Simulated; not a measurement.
Geometry optimisation, DFT PBE, scalar-relativistic, plane waves, PAW.

The input (input.yaml):

```yaml
accuracy: low
crystal:
  lattice:
    - [-4.320519, -7.483358, 0.0]
    - [6.480779, -3.741679, 0.0]
    - [0.0, 0.0, 7.132965]
  atoms:
    - { symbol: Ga, position: [0.5, 0.6666667, 0.5006831] }
    - { symbol: Ga, position: [0.5, 0.3333333, 0.0006831] }
    - { symbol: Sb, position: [0.5, 0.6666667, 0.8742169] }
    - { symbol: Sb, position: [0.5, 0.3333333, 0.3742169] }
    - { symbol: Ga, position: [0.25, 0.1666667, 0.5006831] }
    - { symbol: Ga, position: [0.25, 0.8333333, 0.0006831] }
    - { symbol: Sb, position: [0.25, 0.1666667, 0.8742169] }
    - { symbol: Sb, position: [0.25, 0.8333333, 0.3742169] }
    - { symbol: Ga, position: [0.0, 0.6666667, 0.5006831] }
    - { symbol: Ga, position: [0.0, 0.3333333, 0.0006831] }
    - { symbol: Sb, position: [0.0, 0.6666667, 0.8742169] }
    - { symbol: Sb, position: [0.0, 0.3333333, 0.3742169] }
    - { symbol: Ga, position: [0.75, 0.1666667, 0.5006831] }
    - { symbol: Ga, position: [0.75, 0.8333333, 0.0006831] }
    - { symbol: Sb, position: [0.75, 0.1666667, 0.8742169] }
    - { symbol: Sb, position: [0.75, 0.8333333, 0.3742169] }
    - { symbol: F, position: [0.1223463, 0.4054883, 0.6904985] }
basis:
  ecutwfc: 420.0
kpoints:
  mp_grid: { grid: [1, 2, 2] }
hamiltonian:
  xc: pbe
  pseudopotentials: { kind: paw, paw: { folder: soft_1 } }
scf:
  occupations: { method: fermi_dirac, width: 0.1 }
  lower_state_search: "off"
relax:
  f_tol: 0.08
  max_steps: 25
  adjacent_minimum: "off"
output:
  write_density: true
  write_potential: true
  elf: true
  volumetric_format: npy
```

Run as:

```bash
$ dft run input.yaml --threads 2 --pin off --max-ram 5120MiB --backend cpu --events-out ev --progress --plain --runs-dir out
```

Question: Where does it end, and by what steps?

Answer: The run converged. The force dipped under the threshold on the way, but the program's further checks kept it going. Limits of this set-up: coarse k mesh, odd electron count without spin, a small cell, in which the defect meets its images, low accuracy level. After 11 steps the energy has fallen by 0.884 eV; F17 moved furthest, 1.19 Å. Joined: Ga5–F17 (2.50 → 1.99 Å).

| step | energy less start (eV) | largest force component (eV/Å) | accepted |
| --- | --- | --- | --- |
| 0 | 0.0000 | 0.720 | yes |
| 1 | -0.2060 | 0.440 | yes |
| 2 | -0.3422 | 0.506 | yes |
| 3 | -0.4803 | 0.515 | yes |
| 4 | -0.6064 | 0.409 | yes |
| 5 | -0.7225 | 0.278 | yes |
| 6 | -0.8092 | 0.255 | yes |
| 7 | -0.8735 | 0.077 | yes |
| 8 | -0.8735 | 0.079 | yes |
| 9 | -0.8792 | 0.108 | yes |
| 10 | -0.8838 | 0.057 | yes |
| 11 | -0.8838 | 0.057 | yes |

```xyz
17
Lattice="-4.3205 -7.4834 0.0000 6.4808 -3.7417 0.0000 0.0000 0.0000 7.1330" Properties=species:S:1:pos:R:3
Ga 2.262 -6.169 3.565
Ga -0.100 -4.841 -0.024
Sb 2.046 -6.115 6.202
Sb 0.064 -5.000 2.603
Ga 0.471 -2.692 3.818
Ga 4.116 -4.802 0.140
Sb -0.213 -2.290 6.313
Sb 4.536 -5.040 2.738
Ga 4.373 -2.510 3.575
Ga 2.052 -1.125 -0.009
Sb 4.224 -2.348 6.212
Sb 2.270 -1.173 2.619
Ga -2.117 -6.175 3.551
Ga 2.071 -8.601 0.019
Sb -2.261 -6.112 6.194
Sb 2.197 -8.682 2.661
F 2.032 -3.591 4.675
```

The run took 95 s on 2 threads of Arm Neoverse V2 (shared host), peak memory 1 GiB.
